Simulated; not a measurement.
# CaCuGe: energies, forces and stress near the listed structure

A set of self-consistent runs on CaCuGe under further strains and shifts, swapped elements, distortions that keep the symmetry, to map its energy surface near the listed cell.

Method: DFT PBE, scalar-relativistic, plane waves, PAW.

**1. Starting point**

Symmetry: Amm2, No. 38, orthorhombic system. The conventional cell has a = 3.840 Å, b = 4.253 Å, c = 7.386 Å, α = 90.00°, β = 90.00°, γ = 90.00°. Around Ca (site symmetry mm2) lie 6 Cu at 3.12 to 3.13 Å and 6 Ge at 3.12 Å. Around Cu (site symmetry mm2) lie 3 Ge at 2.46 Å. Ge (site symmetry mm2) is surrounded by 3 Cu at 2.46 Å.

As a file:

```xyz
3
Lattice="3.8405 0.0000 0.0000 0.0000 2.1265 3.6930 0.0000 -2.1265 3.6930" Properties=species:S:1:pos:R:3 pbc="T T T"
Ca    0.0000    0.0000    7.3845
Cu    1.9202    0.0000    2.4652
Ge    1.9202    0.0000    4.9218
```

The structure comes from the Materials Project (structure only).

**2. A change within a subgroup**

The change: strain xx, yy, zz, yz, xz, xy = +1.9, +0.3, +1.6, +0.0, +0.0, -0.2 %; atoms moved by 0.03 Å root mean square, at most 0.04 Å.

input.yaml reads:

```yaml
crystal:
  lattice:
    - [3.914217216, -0.0087562944, 0.0]
    - [-0.0048484945, 2.1324231662, 3.7533270528]
    - [0.0048484945, -2.1324231662, 3.7533270528]
  atoms:
    - { symbol: Ca, position: [0.0, 0.9940929595, 0.9940929595] }
    - { symbol: Cu, position: [0.5, 0.3371408917, 0.3371408917] }
    - { symbol: Ge, position: [0.5, 0.6687166488, 0.6687166488] }
basis:
  ecutwfc: 420
kpoints:
  mp_grid: { grid: [12, 12, 12] }
hamiltonian:
  xc: pbe
scf:
  occupations: { method: gaussian, width: 0.1 }
output:
  forces: true
  stress: true
  eigenvalues: true
```

Launch:

```bash
$ dft run input.yaml --threads 1 --pin off --max-ram 1331MiB --backend cpu --events-out ev --progress --plain --runs-dir out
```

The log of the run, cut to the lines that bear on the results:

```text
Warning: RAYON_NUM_THREADS=1 ignored (pool sized by the plan → 1); use --threads N
[...]
Pseudopotentials: kind: paw
Pseudopotential: Ca, paw, valence charge 10, recommended cutoff 420 eV (normal), Ca.paw
Pseudopotential: Cu, paw, valence charge 19, recommended cutoff 420 eV (normal), Cu.paw
Pseudopotential: Ge, paw, valence charge 14, recommended cutoff 420 eV (normal), Ge.paw
Functional definition: PBE
[...]
Crystal: 3 atoms, lattice volume = 62.656 Å³
Basis set: ecut = 420 eV, 1215 PW (Γ), exchange–correlation on 54×60×60 points (8 copies of the dense FFT grid, shifted against one another)
Bands: 26, of which v1, the nominal top of the filled ones, is band 22 counted from 1 (21 counted from 0)
Symmetry: 2 space group operations
Space group: C2 (ITA 5), of the structure as read, at distance tolerance 4.0e-5 Å
k-points: 476 of 1728 (time reversal used)
[...]
SCF iter   1: F=—  HF=-12738.378112 eV  |F-HF|=—  |Δ(HF+E_count)|=         —  Δρ=4.48e-3  dr2=1.41e-2  ethr=1.77e-3  ⟨swp⟩=6.5  Hψ=57313  notcnv=0
[...]
SCF iter   9: F=-12738.376085 eV  HF=-12738.376085 eV  |F-HF|=1.96e-9  |Δ(HF+E_count)|=   1.51e-8  Δρ=4.45e-6  dr2=2.03e-8  ethr=2.33e-10  ⟨swp⟩=4.9  Hψ=42375  notcnv=0
[...]
SCF converged after 9 iterations
Free energy (F): -12738.376085 eV
[...]
E sigma→0 (E₀):  -12738.373046 eV
Entropy (-TS):   -0.006079 eV (-2.026 meV/atom)
Fermi energy:    9.591648 eV
[...]
--- Forces (eV/Å), atoms counted from 1 ---
  atom   1  Ca     0.00000000     0.00000000     0.17914090
  atom   2  Cu     0.00000000     0.00000000    -0.07474065
  atom   3  Ge     0.00000000     0.00000000    -0.10440342
[...]
--- Stress (GPa, compression-positive) ---
       -1.484248       0.145198       0.000000
        0.145198      -0.298746       0.000000
        0.000000       0.000000      -1.410183
  P = ⅓ Tr σ = -1.0644 GPa (-10.644 kbar)
--- Band table (eV; the first three rows and the last of 476) ---
  k-point 0: bands = ["-103.1121", "-60.4940", "-60.4859", "-60.4650", "-31.2141", "-14.3475", "-14.3220", "-14.3204", "-14.2672", "-14.2664", "-12.2353", "-12.2349", "-12.1961", "0.0350", "6.0947", "6.1117", "6.4678", "6.7842", "6.8116", "9.8211", "9.9387", "10.2962", "11.0261", [...]
[...]
```

Run time: 70 s. Hardware: 1 thread of an x86-64 CPU, shared host; peak memory 0.96 GiB.

Sizes of the forces (eV/Å): Ca1 0.18, Cu2 0.07, Ge3 0.10.

**3. Substitution of an element, cell strained: Cu → Fe, first probe**

What differs from the listed cell: Fe takes all sites of Cu, and lengths are scaled by 1.000 as a first guess of the size; strain xx, yy, zz, yz, xz, xy = +0.6, -6.4, +4.6, +0.0, +0.0, +0.0 %; atoms moved by 0.25 Å root mean square, at most 0.31 Å.

input.yaml reads:

```yaml
crystal:
  lattice:
    - [3.8649822624, 0.0, 0.0]
    - [0.0, 1.9904558451, 3.8615684051]
    - [0.0, -1.9904558451, 3.8615684051]
  atoms:
    - { symbol: Ca, position: [0.0, 1.0018556373, 1.0018556373] }
    - { symbol: Fe, position: [0.5, 0.374159289, 0.374159289], spin: 4.0 }
    - { symbol: Ge, position: [0.5, 0.6239355737, 0.6239355737] }
basis:
  ecutwfc: 420
kpoints:
  mp_grid: { grid: [6, 6, 6] }
hamiltonian:
  xc: pbe
scf:
  occupations: { method: gaussian, width: 0.1 }
  lower_state_search: "off"
output:
  forces: true
  stress: true
  eigenvalues: true
  populations: true
magnetization:
  spin_polarized: true
```

Launch:

```bash
$ dft run input.yaml --threads 1 --pin off --max-ram 1331MiB --backend cpu --events-out ev --progress --plain --runs-dir out
```

The log of the run, cut to the lines that bear on the results:

```text
[...]
SCF converged after 15 iterations
Magnetization: 1.4860 μB (20.7430 up, 19.2570 down)
Absolute magnetization: 1.8685 μB (∫|ρ↑−ρ↓|, with the PAW one-centre terms)
Spin contamination: 0.1119 ħ² per cell (⟨S²⟩ above its minimum at these occupations)
Per-site moments (μB) at R_I (Å): [(-0.03514916107387979, 1.208659055722264), (1.3935223221509379, 0.7957357727061454), (-0.0229859392947757, 0.7957357727061454)]
Free energy (F): -10590.898092 eV
[...]
E sigma→0 (E₀):  -10590.891614 eV
Entropy (-TS):   -0.012955 eV (-4.318 meV/atom)
Fermi energy:    10.271663 eV
[...]
--- Forces (eV/Å), atoms counted from 1 ---
  atom   1  Ca     0.00000000     0.00000000    -0.49844693
  atom   2  Fe     0.00000000     0.00000000    -7.85562454
  atom   3  Ge     0.00000000     0.00000000     8.35395228
[...]
--- Stress (GPa, compression-positive) ---
        7.017123       0.000000       0.000000
        0.000000       4.801920       0.000000
        0.000000       0.000000      28.518753
  P = ⅓ Tr σ = 13.4459 GPa (134.459 kbar)
--- Band table (eV; the first three rows and the last of 104) ---
  k-point 0 ↑: bands = ["-76.8829", "-43.2208", "-43.0272", "-42.7523", "-29.8520", "-13.8091", "-13.7594", "-13.7455", "-13.7382", "-13.7330", "-10.9381", "-10.8896", "-10.8789", "0.5887", "7.4594", "7.5256", "8.1097", "8.6778", "9.3038", "10.2127", "11.2955", "12.3675", "12.3951", [...]
--- Löwdin populations: 3 sites ---
  site symbol       q [e]    m [muB]
     0     Ca      8.4951    -0.0190
     1     Fe     15.9678     1.6406
     2     Ge     14.9815    -0.0762
  spilling = 0.013890 (of n_electrons = 40.000000)
```

It took 28 s on 1 thread of an x86-64 CPU, shared host; peak memory 0.51 GiB.

By site:

```csv
atom,moment in the atom's sphere (μB),Löwdin electrons
Ca1,-0.04,8.50
Fe2,1.39,15.97
Ge3,-0.02,14.98
```

The Löwdin counts miss 0.56 of the 40 electrons, which the atomic orbitals do not span, so they are no charges.

**4. A distortion that keeps the symmetry**

Against the listed cell: strain xx, yy, zz, yz, xz, xy = +0.5, +2.0, +0.6, +0.0, +0.0, +0.0 %; atoms moved by 0.25 Å root mean square, at most 0.31 Å.

input.yaml reads:

```yaml
crystal:
  lattice:
    - [3.8582230176, 0.0, 0.0]
    - [0.0, 2.1694248347, 3.714107566]
    - [0.0, -2.1694248347, 3.714107566]
  atoms:
    - { symbol: Ca, position: [0.0, 0.9574578503, 0.9574578503] }
    - { symbol: Cu, position: [0.5, 0.3742673066, 0.3742673066] }
    - { symbol: Ge, position: [0.5, 0.6682253431, 0.6682253431] }
basis:
  ecutwfc: 420
kpoints:
  mp_grid: { grid: [12, 12, 12] }
hamiltonian:
  xc: pbe
scf:
  occupations: { method: gaussian, width: 0.1 }
output:
  forces: true
  stress: true
  eigenvalues: true
```

Launch:

```bash
$ dft run input.yaml --threads 1 --pin off --max-ram 1331MiB --backend cpu --events-out ev --progress --plain --runs-dir out
```

The log of the run, cut to the lines that bear on the results:

```text
Warning: RAYON_NUM_THREADS=1 ignored (pool sized by the plan → 1); use --threads N
[...]
[... 5 set-up lines as earlier in the session ...]
[...]
Crystal: 3 atoms, lattice volume = 62.175 Å³
Basis set: ecut = 420 eV, 1199 PW (Γ), exchange–correlation on 54×60×60 points (8 copies of the dense FFT grid, shifted against one another)
Bands: 26, of which v1, the nominal top of the filled ones, is band 22 counted from 1 (21 counted from 0)
Symmetry: 4 space group operations
Space group: Amm2 (ITA 38), of the structure as read, at distance tolerance 4.0e-5 Å
k-points: 301 of 1728 (time reversal used)
[...]
SCF iter   1: F=—  HF=-12737.847732 eV  |F-HF|=—  |Δ(HF+E_count)|=         —  Δρ=2.82e-3  dr2=7.33e-3  ethr=1.77e-3  ⟨swp⟩=6.4  Hψ=36010  notcnv=0
[...]
SCF iter   9: F=-12737.846375 eV  HF=-12737.846375 eV  |F-HF|=2.29e-8  |Δ(HF+E_count)|=   5.91e-9  Δρ=5.71e-6  dr2=1.42e-8  ethr=2.33e-10  ⟨swp⟩=3.9  Hψ=31140  notcnv=0
[...]
SCF converged after 9 iterations
Free energy (F): -12737.846375 eV
[...]
E sigma→0 (E₀):  -12737.843583 eV
Entropy (-TS):   -0.005583 eV (-1.861 meV/atom)
Fermi energy:    9.662800 eV
[...]
--- Forces (eV/Å), atoms counted from 1 ---
  atom   1  Ca     0.00000000     0.00000000     1.34822556
  atom   2  Cu     0.00000000     0.00000000    -2.42893529
  atom   3  Ge     0.00000000     0.00000000     1.08074612
[...]
--- Stress (GPa, compression-positive) ---
        2.460029       0.000000       0.000000
        0.000000      -1.410922       0.000000
        0.000000       0.000000      10.088762
  P = ⅓ Tr σ = 3.7126 GPa (37.126 kbar)
--- Band table (eV; the first three rows and the last of 301) ---
[... band rows left out ...]
[...]
```

Wall time 48 s (1 thread of an x86-64 CPU, shared host); peak memory 0.73 GiB.

**5. Summary of results**

| step | case | energy (meV/atom) | pressure (GPa) | largest force (eV/Å) | gap on the mesh (eV) |
| --- | --- | --- | --- | --- | --- |
| 2 | a change within a subgroup | +0.0 | -1.1 | 0.18 | 0.00 |
| 4 | a distortion that keeps the symmetry | +176.5 | 3.7 | 2.43 | 0.00 |

Energies are counted from step 2, with the smearing taken to zero. A gap of 0.00 means none on the mesh at this level.

Among the distorted cells of the listed formula and level the largest force, 2.43 eV/Å, acts on Cu2 in step 4. The distorted cells of the listed formula and level show no gap on the mesh.
